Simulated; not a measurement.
**MgFe3O: what a guessed cell relaxes into**

The task: take a trial cell of MgFe3O to zero force and stress.

Program: an electronic-structure code. Level of theory: DFT PBE, scalar-relativistic, plane waves, PAW. These are calculated values, not measurements.

## Step 1: Starting point

It takes space group Pm-3m (No. 221, cubic). Conventional cell: a = 3.761 Å, b = 3.761 Å, c = 3.761 Å, α = 90.00°, β = 90.00°, γ = 90.00°. Mg (site symmetry m-3m) has 6 Fe at 1.88 Å in its first shell of neighbours. Fe (site symmetry 4/mmm) has 2 Mg at 1.88 Å and 8 Fe at 2.66 Å and 4 O at 2.66 Å in its first shell of neighbours. O (site symmetry m-3m) is surrounded by 12 Fe at 2.66 Å.

As a file:

```cif
data_structure
_symmetry_space_group_name_H-M 'P 1'
_symmetry_Int_Tables_number 1
_cell_length_a 3.7609
_cell_length_b 3.7609
_cell_length_c 3.7609
_cell_angle_alpha 90.000
_cell_angle_beta 90.000
_cell_angle_gamma 90.000
_cell_volume 53.19
loop_
_atom_site_label
_atom_site_type_symbol
_atom_site_fract_x
_atom_site_fract_y
_atom_site_fract_z
_atom_site_occupancy
Mg1 Mg 0.50000 0.50000 0.50000 1
Fe1 Fe 0.00000 0.50000 0.50000 1
Fe2 Fe 0.50000 0.00000 0.50000 1
Fe3 Fe 0.50000 0.50000 0.00000 1
O1 O 0.00000 0.00000 0.00000 1
```

The cell is invented: species swapped into a database cell of KCdF3 (Pm-3m, No. 221), with O on the K sites, Mg on the Cd sites and Fe on the F sites. Its size is a rough estimate.

## Step 2: A first look at the guess

Input file input.yaml:

```yaml
crystal:
  lattice:
    - [3.76087057, 0.0, 0.0]
    - [0.0, 3.76087057, 0.0]
    - [0.0, 0.0, 3.76087057]
  atoms:
    - { symbol: Mg, position: [0.5, 0.5, 0.5] }
    - { symbol: Fe, position: [0.0, 0.5, 0.5], spin: 4.0 }
    - { symbol: Fe, position: [0.5, 0.0, 0.5], spin: 4.0 }
    - { symbol: Fe, position: [0.5, 0.5, 0.0], spin: 4.0 }
    - { symbol: O, position: [0.0, 0.0, 0.0] }
basis:
  ecutwfc: 420
kpoints:
  mp_grid: { grid: [4, 4, 4] }
hamiltonian:
  xc: pbe
scf:
  occupations: { method: gaussian, width: 0.1 }
  lower_state_search: "off"
output:
  forces: true
  stress: true
  eigenvalues: true
  populations: true
magnetization:
  spin_polarized: true
```

Command:

```sh
dft run input.yaml --threads 1 --pin off --max-ram 2560MiB --backend cpu --events-out ev --progress --plain --runs-dir out
```

What it wrote (excerpt; [...] marks lines left out):

```text
[...]
SCF converged after 13 iterations
Magnetization: 8.3295 μB (36.1648 up, 27.8352 down)
Absolute magnetization: 8.5430 μB (∫|ρ↑−ρ↓|, with the PAW one-centre terms)
Spin contamination: 0.1015 ħ² per cell (⟨S²⟩ above its minimum at these occupations)
Per-site moments (μB) at R_I (Å): [(-0.00012348660311371356, 0.7756795550625), (2.342599139487327, 0.7756795550625), (2.3425991394873273, 0.7756795550625), (2.342599139487326, 0.7756795550625), (0.5048439848800171, 1.0969765468249155)]
Free energy (F): -15914.711267 eV
[...]
E sigma→0 (E₀):  -15914.697861 eV
Entropy (-TS):   -0.026812 eV (-5.362 meV/atom)
Fermi energy:    15.421252 eV
[...]
--- Forces (eV/Å), atoms counted from 1 ---
  atom   1  Mg     0.00000000    -0.00000000     0.00000000
  atom   2  Fe     0.00000000    -0.00000000     0.00000000
  atom   3  Fe     0.00000000    -0.00000000     0.00000000
  atom   4  Fe     0.00000000    -0.00000000    -0.00000000
  atom   5  O      0.00000000    -0.00000000    -0.00000000
[...]
--- Stress (GPa, compression-positive) ---
       81.203139       0.000000       0.000000
        0.000000      81.203139       0.000000
        0.000000       0.000000      81.203139
  P = ⅓ Tr σ = 81.2031 GPa (812.031 kbar)
--- Band table (eV; the first three rows and the last of 20) ---
[...]
--- Löwdin populations: 5 sites ---
  site symbol       q [e]    m [muB]
     0     Mg      8.9085     0.0603
     1     Fe     15.8672     2.6240
     2     Fe     15.8672     2.6240
     3     Fe     15.8672     2.6240
     4      O      6.8244     0.5341
  spilling = 0.010398 (of n_electrons = 64.000000)
```

Run time: 11 s. Hardware: 1 thread of AMD EPYC (Zen 3), shared host; peak memory 0.35 GiB.

Site by site:

```
atom  moment in the atom's sphere (μB)  Löwdin electrons
 Mg1                              0.00              8.91
 Fe2                              2.34             15.87
 Fe3                              2.34             15.87
 Fe4                              2.34             15.87
  O5                              0.50              6.82
```

The Löwdin counts miss 0.67 of the 64 electrons, which the atomic orbitals do not span, so they are no charges.

Read-out: pressure 81.2 GPa, largest force 0.00 eV/Å, gap on this mesh none (metal). A guess like this is first relaxed loosely on the coarse mesh.

## Step 3: Coarse relaxation

input.yaml: that of step 2 with these lines changed.

```diff
@@ -27 +27,6 @@
   spin_polarized: true
+relax:
+  adjacent_minimum: "off"
+  f_tol: 0.04
+  max_steps: 70
+  cell: { stress_tol: 0.4 }
```

Command:

```sh
dft run input.yaml --threads 1 --pin off --max-ram 2560MiB --backend cpu --events-out ev --progress --plain --runs-dir out
```

What it wrote:

```text
Warning: RAYON_NUM_THREADS=1 ignored (pool sized by the plan → 1); use --threads N
Engine: dft, x86_64-unknown-linux-gnu
Pseudopotentials: kind: paw
Pseudopotential: Mg, paw, valence charge 10, recommended cutoff 420 eV (normal), Mg.paw
Pseudopotential: Fe, paw, valence charge 16, recommended cutoff 420 eV (normal), Fe.paw
Pseudopotential: O, paw, valence charge 6, recommended cutoff 420 eV (normal), O.paw
Functional definition: PBE
  parameter kappa = 0.804
  parameter beta = 0.06672455060314922
  exchange = pbe_x(kappa = kappa, mu = beta*pi^2/3)
  correlation = pbe_c(beta = beta)
Crystal: 5 atoms, lattice volume = 53.194 Å³
Basis set: ecut = 420 eV, 1021 PW (Γ), exchange–correlation on 54×54×54 points (8 copies of the dense FFT grid, shifted against one another)
Bands: 46, of which v1, the nominal top of the filled ones, is band 32 counted from 1 (31 counted from 0)
Symmetry: 48 space group operations
Space group: Pm-3m (ITA 221), of the structure as read, at distance tolerance 3.8e-5 Å
Magnetic group: BNS 221.92 (UNI 1594), of the structure as read, at distance tolerance 3.8e-5 Å
k-points: 10 of 64
Non-local potential: Mg, projectors of the file, l = 0: 3, l = 1: 2, l = 2: 1
Non-local potential: Fe, projectors of the file, l = 0: 3, l = 1: 2, l = 2: 3, l = 3: 1
Non-local potential: O, projectors of the file, l = 0: 2, l = 1: 2, l = 2: 1
PAW form: soft (Blöchl's): semilocal exchange-correlation on the pseudo side does not see the compensation charge
PAW one-centre angular grid: Mg, 110 points (default); XC on 64 Gauss nodes
PAW one-centre angular grid: Fe, 590 points (default); XC on 64 Gauss nodes
PAW one-centre angular grid: O, 110 points (default); XC on 64 Gauss nodes
Initial density: superposition of atomic densities (chi_scale 0.1, normalization cell, long waves kept (reshape's long-wave potential 0.03 eV rms))
Starting moments: Σ|m| = 12 μB on 3 of 5 sites
Initial wavefunctions: pseudopotential atomic-orbital guess
Functional: x = pbe(κ = 0.804, μ = 0.2195149727645171), c = pbe(β = 0.06672455060314922)
SCF iter   1: F=—  HF=-15935.617169 eV  |F-HF|=—  |Δ(HF+E_count)|=         —  Δρ=4.00e-1 (↑1.93e-1 ↓4.00e-1)  dr2=1.82e2  dr2_m=1.90e1  M=4.221 μB ∫|m|=5.050 μB  β_m=0.30  ethr=3.10e-3  ⟨swp⟩=6.7  Hψ=3861  notcnv=0  defer=4
preconditioner: auto → Kerker (q_TF=auto, 2.814 Å⁻¹)  [metal: Δε(μ)=0.022 eV  Ē_g=11.093 eV  σ=0.100 eV  W_gap=0.12  n_scr=18 (ndim 8)  ℏωp=28.8 eV  f_vac=0.000  D(μ)=7.29/eV (n_scr^D=92)]
spin=Collinear: Kerker preconditioning applied to the charge; magnetization (m = ρ↑ − ρ↓) channel mixes plain (no charge-response kernel on spin).
SCF iter   2: F=—  HF=-15916.685424 eV  |F-HF|=—  |Δ(HF+E_count)|=    1.89e1  Δρ=1.50e-1 (↑1.50e-1 ↓7.31e-2)  dr2=9.42e0  dr2_m=3.92e0  M=8.479 μB ∫|m|=8.729 μB  β_m=0.30  ethr=3.10e-3  ⟨swp⟩=4.0  Hψ=2341  notcnv=0  defer=111
Mixer restart at iter 2: flushing history
spin-set hold released at iteration 2 (the charge has settled, or the pull on large starting moments outlasts its swing): the magnetisation degrees of freedom join the quasi-Newton model from the next iteration; the mixer history was flushed
SCF iter   3: F=—  HF=-15915.571333 eV  |F-HF|=—  |Δ(HF+E_count)|=    1.11e0  Δρ=9.91e-2 (↑7.72e-2 ↓9.91e-2)  dr2=6.08e0  dr2_m=3.25e0  M=7.663 μB ∫|m|=7.952 μB  β_m=0.45  ethr=3.10e-3  ⟨swp⟩=3.4  Hψ=1819  notcnv=0  defer=91
SCF iter   4: F=—  HF=-15915.191386 eV  |F-HF|=—  |Δ(HF+E_count)|=   3.80e-1  Δρ=5.48e-2 (↑5.48e-2 ↓3.64e-2)  dr2=2.03e0  dr2_m=6.51e-1  M=8.244 μB ∫|m|=8.453 μB  β_m=0.62  ethr=3.10e-3  ⟨swp⟩=2.3  Hψ=1138  notcnv=0  defer=91
SCF iter   5: F=—  HF=-15914.817822 eV  |F-HF|=—  |Δ(HF+E_count)|=   3.74e-1  Δρ=2.23e-2 (↑2.19e-2 ↓2.23e-2)  dr2=9.79e-1  dr2_m=9.92e-2  M=7.699 μB ∫|m|=7.973 μB  β_m=0.60  ethr=3.10e-3  ⟨swp⟩=2.6  Hψ=1562  notcnv=0  defer=87
SCF iter   6: F=—  HF=-15914.701249 eV  |F-HF|=—  |Δ(HF+E_count)|=   1.17e-1  Δρ=1.42e-2 (↑8.97e-3 ↓1.42e-2)  dr2=9.80e-2  dr2_m=3.73e-2  M=8.086 μB ∫|m|=8.301 μB  β_m=0.80  ethr=1.53e-3  ⟨swp⟩=2.1  Hψ=1113  notcnv=0  defer=87
SCF iter   7: F=—  HF=-15914.709514 eV  |F-HF|=—  |Δ(HF+E_count)|=   8.26e-3  Δρ=5.84e-3 (↑5.84e-3 ↓4.94e-3)  dr2=1.75e-2  dr2_m=9.62e-3  M=8.281 μB ∫|m|=8.481 μB  β_m=0.90  ethr=1.53e-4  ⟨swp⟩=2.0  Hψ=1493  notcnv=0  defer=87
SCF iter   8: F=—  HF=-15914.710790 eV  |F-HF|=—  |Δ(HF+E_count)|=   1.28e-3  Δρ=2.70e-3 (↑2.70e-3 ↓1.37e-3)  dr2=2.16e-3  dr2_m=1.61e-3  M=8.301 μB ∫|m|=8.506 μB  β_m=0.95  ethr=2.74e-5  ⟨swp⟩=1.8  Hψ=899  notcnv=0  defer=87
SCF iter   9: F=—  HF=-15914.711336 eV  |F-HF|=—  |Δ(HF+E_count)|=   5.46e-4  Δρ=7.00e-4 (↑7.00e-4 ↓6.35e-4)  dr2=3.39e-4  dr2_m=1.45e-4  M=8.325 μB ∫|m|=8.534 μB  β_m=0.98  ethr=3.37e-6  ⟨swp⟩=2.5  Hψ=1321  notcnv=0  defer=87
SCF iter  10: F=—  HF=-15914.711346 eV  |F-HF|=—  |Δ(HF+E_count)|=   1.03e-5  Δρ=2.49e-4 (↑2.49e-4 ↓2.29e-4)  dr2=8.27e-5  dr2_m=1.05e-5  M=8.330 μB ∫|m|=8.540 μB  β_m=0.99  ethr=5.30e-7  ⟨swp⟩=2.0  Hψ=1218  notcnv=0  defer=87
SCF iter  11: F=—  HF=-15914.711267 eV  |F-HF|=—  |Δ(HF+E_count)|=   7.92e-5  Δρ=8.00e-5 (↑8.00e-5 ↓2.76e-5)  dr2=2.42e-6  dr2_m=1.08e-6  M=8.329 μB ∫|m|=8.540 μB  β_m=0.99  ethr=1.29e-7  ⟨swp⟩=2.1  Hψ=1022  notcnv=0  defer=87
SCF iter  12: F=—  HF=-15914.711267 eV  |F-HF|=—  |Δ(HF+E_count)|=   5.83e-7  Δρ=2.07e-5 (↑8.26e-6 ↓2.07e-5)  dr2=2.08e-7  dr2_m=5.14e-8  M=8.329 μB ∫|m|=8.540 μB  β_m=1.00  ethr=3.79e-9  ⟨swp⟩=2.1  Hψ=1150  notcnv=0  defer=87
SCF iter  13: F=-15914.711267 eV  HF=-15914.711267 eV  |F-HF|=1.09e-8  |Δ(HF+E_count)|=   4.50e-9  Δρ=5.52e-6 (↑3.40e-6 ↓5.52e-6)  dr2=1.86e-8  dr2_m=1.93e-9  M=8.330 μB ∫|m|=8.541 μB  ethr=1.56e-10  ⟨swp⟩=10.5  Hψ=4206  notcnv=0
SCF 1 converged in 13 iterations: F = -15914.711267 eV  dr2 = 1.86e-8
relax step   1: F+E_penalty+E_count = -15914.71126741 eV  Δ(F+E_penalty+E_count) = +0.000e0 eV  max|allowed force component| = 2.953e-28 eV/Å  Δτ_max = 0.0000 Å  P = +81.203 GPa  Ω = 53.194 Å³  (13 SCF iters, dr2 threshold 1.00e-7 eV, accepted)
[... from here on, the SCF cycles and remarks between the steps are left out ...]
relax step   2: F+E_penalty+E_count = -15917.74824913 eV  Δ(F+E_penalty+E_count) = -3.037e0 eV  max|allowed force component| = 2.439e-29 eV/Å  Δτ_max = 0.0000 Å  P = +42.189 GPa  Ω = 61.359 Å³  energy of the carried Pulay correction = -1.693e-2 eV  (10 SCF iters, dr2 threshold 5.00e-7 eV, accepted)
relax step   3: F+E_penalty+E_count = -15919.30242396 eV  Δ(F+E_penalty+E_count) = -1.554e0 eV  max|allowed force component| = 1.393e-29 eV/Å  Δτ_max = 0.0000 Å  P = +16.725 GPa  Ω = 70.150 Å³  energy of the carried Pulay correction = -3.267e-2 eV  (11 SCF iters, dr2 threshold 5.00e-7 eV, accepted)
relax step   4: F+E_penalty+E_count = -15919.68018162 eV  Δ(F+E_penalty+E_count) = -3.778e-1 eV  max|allowed force component| = 1.895e-28 eV/Å  Δτ_max = 0.0000 Å  P = +0.910 GPa  Ω = 77.414 Å³  energy of the carried Pulay correction = -4.411e-2 eV  (10 SCF iters, dr2 threshold 5.00e-7 eV, accepted)
relax step   5: F+E_penalty+E_count = -15919.68078455 eV  Δ(F+E_penalty+E_count) = -6.029e-4 eV  max|allowed force component| = 1.529e-29 eV/Å  Δτ_max = 0.0000 Å  P = -0.017 GPa  Ω = 77.879 Å³  energy of the carried Pulay correction = -4.480e-2 eV  (8 SCF iters, dr2 threshold 5.00e-7 eV, accepted)
relax step   6: F+E_penalty+E_count = -15920.17337203 eV  Δ(F+E_penalty+E_count) = -4.926e-1 eV  max|allowed force component| = 1.204e-29 eV/Å  Δτ_max = 0.0000 Å  P = +9.300 GPa  Ω = 77.879 Å³  stress off target by 9.30e0 GPa  SCF on the basis re-selected at this cell (its energy is not comparable with the rows above)  (10 SCF iters)
relax step   7: F+E_penalty+E_count = -15920.37374341 eV  Δ(F+E_penalty+E_count) = -2.004e-1 eV  max|allowed force component| = 2.906e-29 eV/Å  Δτ_max = 0.0000 Å  P = +5.041 GPa  Ω = 82.654 Å³  energy of the carried Pulay correction = -8.428e-3 eV  (11 SCF iters, dr2 threshold 5.00e-7 eV, accepted)
relax step   8: F+E_penalty+E_count = -15920.47405331 eV  Δ(F+E_penalty+E_count) = -1.003e-1 eV  max|allowed force component| = 1.590e-29 eV/Å  Δτ_max = 0.0000 Å  P = +0.839 GPa  Ω = 89.119 Å³  energy of the carried Pulay correction = -2.674e-2 eV  (15 SCF iters, dr2 threshold 5.00e-7 eV, accepted)
relax step   9: F+E_penalty+E_count = -15920.47353158 eV  Δ(F+E_penalty+E_count) = +5.217e-4 eV  max|allowed force component| = 1.851e-29 eV/Å  Δτ_max = 0.0000 Å  P = -0.041 GPa  Ω = 90.531 Å³  energy of the carried Pulay correction = -3.075e-2 eV  (11 SCF iters, dr2 threshold 5.00e-7 eV, accepted)
relax step  10: F+E_penalty+E_count = -15920.50826207 eV  Δ(F+E_penalty+E_count) = -3.473e-2 eV  max|allowed force component| = 4.390e-29 eV/Å  Δτ_max = 0.0000 Å  P = +0.349 GPa  Ω = 90.531 Å³  stress off target by 3.49e-1 GPa  SCF on the basis re-selected at this cell (its energy is not comparable with the rows above)  (9 SCF iters)
basis re-selected at this cell: Δ(F+E_penalty+E_count) = -3.473e-2 eV, ΔP = +0.390 GPa vs the last step (what re-selecting the basis moved, of the pressure what is left beyond the Pulay correction that the steps carried, after the strain that the cell walked since its last selection, with what the two solves' SCF thresholds leave and, on support functions, any second-order correction that the steps lacked; it is no measure of the basis error at this ecutwfc). The dense FFT grid was sized anew with the basis: this SCF ran on 32×32×32 points, the steps before it on 30×30×30, so part of this shift can come from that change (see relax.cell in the input reference). This SCF's stress stands 3.49e-1 GPa from its target on what of the cell is left free (relax.cell.stress_tol is 4.00e-1 GPa) and its largest allowed force component is 4.39e-29 eV/Å (relax.f_tol is 4.00e-2 eV/Å): within both
SCF converged after 9 iterations
Magnetization: 9.2742 μB (36.6371 up, 27.3629 down)
Absolute magnetization: 9.9004 μB (∫|ρ↑−ρ↓|, with the PAW one-centre terms)
Spin contamination: 0.2269 ħ² per cell (⟨S²⟩ above its minimum at these occupations)
Per-site moments (μB) at R_I (Å): [(-0.050004260079646416, 0.9261034550444196), (2.8192495229039953, 0.9261034550444196), (2.8192495229039967, 0.9261034550444196), (2.819249522903995, 0.9261034550444196), (0.5726894515450309, 1.3097080662844)]
Free energy (F): -15920.508262 eV
Harris-Foulkes:  -15920.508262 eV  (|F-HF|=1.18e-9)
Internal energy: -15920.475753 eV  (E = F + TS)
E sigma→0 (E₀):  -15920.492008 eV
Entropy (-TS):   -0.032509 eV (-6.502 meV/atom)
Fermi energy:    7.518374 eV
--- Per-component energies (eV) ---
  E_band       = -1500.797432
  E_kinetic    = 1276.907416
  E_local      = -11213.414305  (includes V_loc(G=0)·N_el)
  E_nonlocal   = 831.808714
  E_hartree    = 4577.225725
  E_xc         = -442.070943
  E_vxc        = -567.281252  (∫ρ·V_xc dr)
  E_paw        = -4563.534116  (= ΣΔE_a)
  E_vpaw       = -983.279530  (= ΣTr[D̂ρ^β])
  E_aug_tail   = 0.004774  (compensation charges beyond the density's cutoff)
  E_ewald      = -6387.403018
  E_smearing   = -0.032509  (= −TS)
  E_closure    = -0.000000  (closes the sum)
  Σ components = -15920.508262   (vs F -15920.508262, Δ=0.00e0)
--- Forces (eV/Å), atoms counted from 1 ---
  atom   1  Mg     0.00000000     0.00000000     0.00000000
  atom   2  Fe     0.00000000     0.00000000     0.00000000
  atom   3  Fe    -0.00000000    -0.00000000    -0.00000000
  atom   4  Fe     0.00000000     0.00000000    -0.00000000
  atom   5  O     -0.00000000    -0.00000000     0.00000000
  max |Σ_I F_I| component: 3.29e-29 eV/Å
--- Stress (GPa, compression-positive) ---
        0.349455      -0.000000       0.000000
       -0.000000       0.349455      -0.000000
        0.000000      -0.000000       0.349455
  P = ⅓ Tr σ = 0.3495 GPa (3.495 kbar)
--- Band table (eV; the first three rows and the last of 20) ---
  k-point 0 ↑: bands = ["-81.2957", "-81.2925", "-81.2925", "-67.3370", "-47.4922", "-47.4922", "-47.4922", "-47.4894", "-47.4894", "-47.4894", "-47.1267", "-47.1267", "-47.1267", "-34.0951", "-34.0951", "-34.0951", "-8.8704", "1.2694", "4.1998", "4.1998", "4.1998", "4.3405", "4.3632", "4.3632", "4.7553", "4.7553", "4.9250", "4.9250", "4.9250", "5.3361", "5.4787", "5.4787", "5.4787", "5.7562", "5.7562", "5.7562", "9.1562", "9.1562", "9.1562", "10.5303", "10.5303", "15.7692", "16.2044", "16.2044", "16.2044", "18.2920"]
[... 3 lines left out ...]
--- Relaxed structure (8 steps of the walk, 8 accepted, 2 SCFs on fresh bases) ---
  F+E_penalty+E_count = -15920.50826207 eV   max|allowed force component| = 4.390e-29 eV/Å   (the final SCF, on the basis selected at the relaxed cell)
  cell:  # Å, volume = 90.5309 Å³
    - [4.490198569912337, -2.7284007545485837e-33, -6.612359475729509e-33]
    - [-1.1876567990387952e-33, 4.490198569912337, 2.1382117680737563e-50]
    - [-2.8246972517679458e-33, 2.5679065925163148e-34, 4.490198569912337]
  atoms:
    - { symbol: Mg, position: [0.5, 0.5, 0.5] }
    - { symbol: Fe, position: [-2.2873658970167222e-33, 0.5, 0.5] }
    - { symbol: Fe, position: [0.5, 1.7069894753747762e-34, 0.5] }
    - { symbol: Fe, position: [0.5, 0.5, 8.876345272049705e-35] }
    - { symbol: O, position: [9.217743167232848e-34, 3.413978950727942e-35, 2.0483873705423567e-35] }
--- Löwdin populations: 5 sites ---
  site symbol       q [e]    m [muB]
     0     Mg      9.1455     0.0018
     1     Fe     15.7484     2.9875
     2     Fe     15.7484     2.9875
     3     Fe     15.7484     2.9875
     4      O      6.7911     0.5851
  spilling = 0.012784 (of n_electrons = 64.000000)
```

Run time: 1.7 min. Hardware: 1 thread of AMD EPYC (Zen 3), shared host; peak memory 0.42 GiB.

Relaxation path:

| step | energy from step 1 (eV/cell) | largest force component (eV/Å) | pressure (GPa) | volume (Å³) |
| --- | --- | --- | --- | --- |
| 1 | 0.0000 | 0.0000 | 81.20 | 53.19 |
| 2 | -3.0370 | 0.0000 | 42.19 | 61.36 |
| 3 | -4.5912 | 0.0000 | 16.72 | 70.15 |
| 4 | -4.9689 | 0.0000 | 0.91 | 77.41 |
| 5 | -4.9695 | 0.0000 | -0.02 | 77.88 |
| 6 | -5.4621 | 0.0000 | 9.30 | 77.88 |
| 7 | -5.6625 | 0.0000 | 5.04 | 82.65 |
| 8 | -5.7628 | 0.0000 | 0.84 | 89.12 |
| 9 | -5.7623 | 0.0000 | -0.04 | 90.53 |
| 10 | -5.7970 | 0.0000 | 0.35 | 90.53 |

Step 1 is the start. Steps 6, 10 each repeat the geometry before them on a plane-wave basis chosen anew, so the energy can jump there without any move.

|  | before | after | change |
| --- | --- | --- | --- |
| a (Å) | 3.761 | 4.490 | +19.4 % |
| b (Å) | 3.761 | 4.490 | +19.4 % |
| c (Å) | 3.761 | 4.490 | +19.4 % |
| volume (Å³/atom) | 10.64 | 18.11 | +70.2 % |
| shortest distance (Å) | 1.880 | 2.245 | +19.4 % |
| space group (0.01 Å) | Pm-3m | Pm-3m | same |

The run keeps the 48 symmetry operations of the start, so it could not have lowered the symmetry.

Site by site:

| atom | moment in the atom's sphere (μB) | Löwdin electrons |
| --- | --- | --- |
| Mg1 | -0.05 | 9.15 |
| Fe2 | 2.82 | 15.75 |
| Fe3 | 2.82 | 15.75 |
| Fe4 | 2.82 | 15.75 |
| O5 | 0.57 | 6.79 |

The Löwdin counts miss 0.82 of the 64 electrons, which the atomic orbitals do not span, so they are no charges.

(Continued in part 2 of 2.)
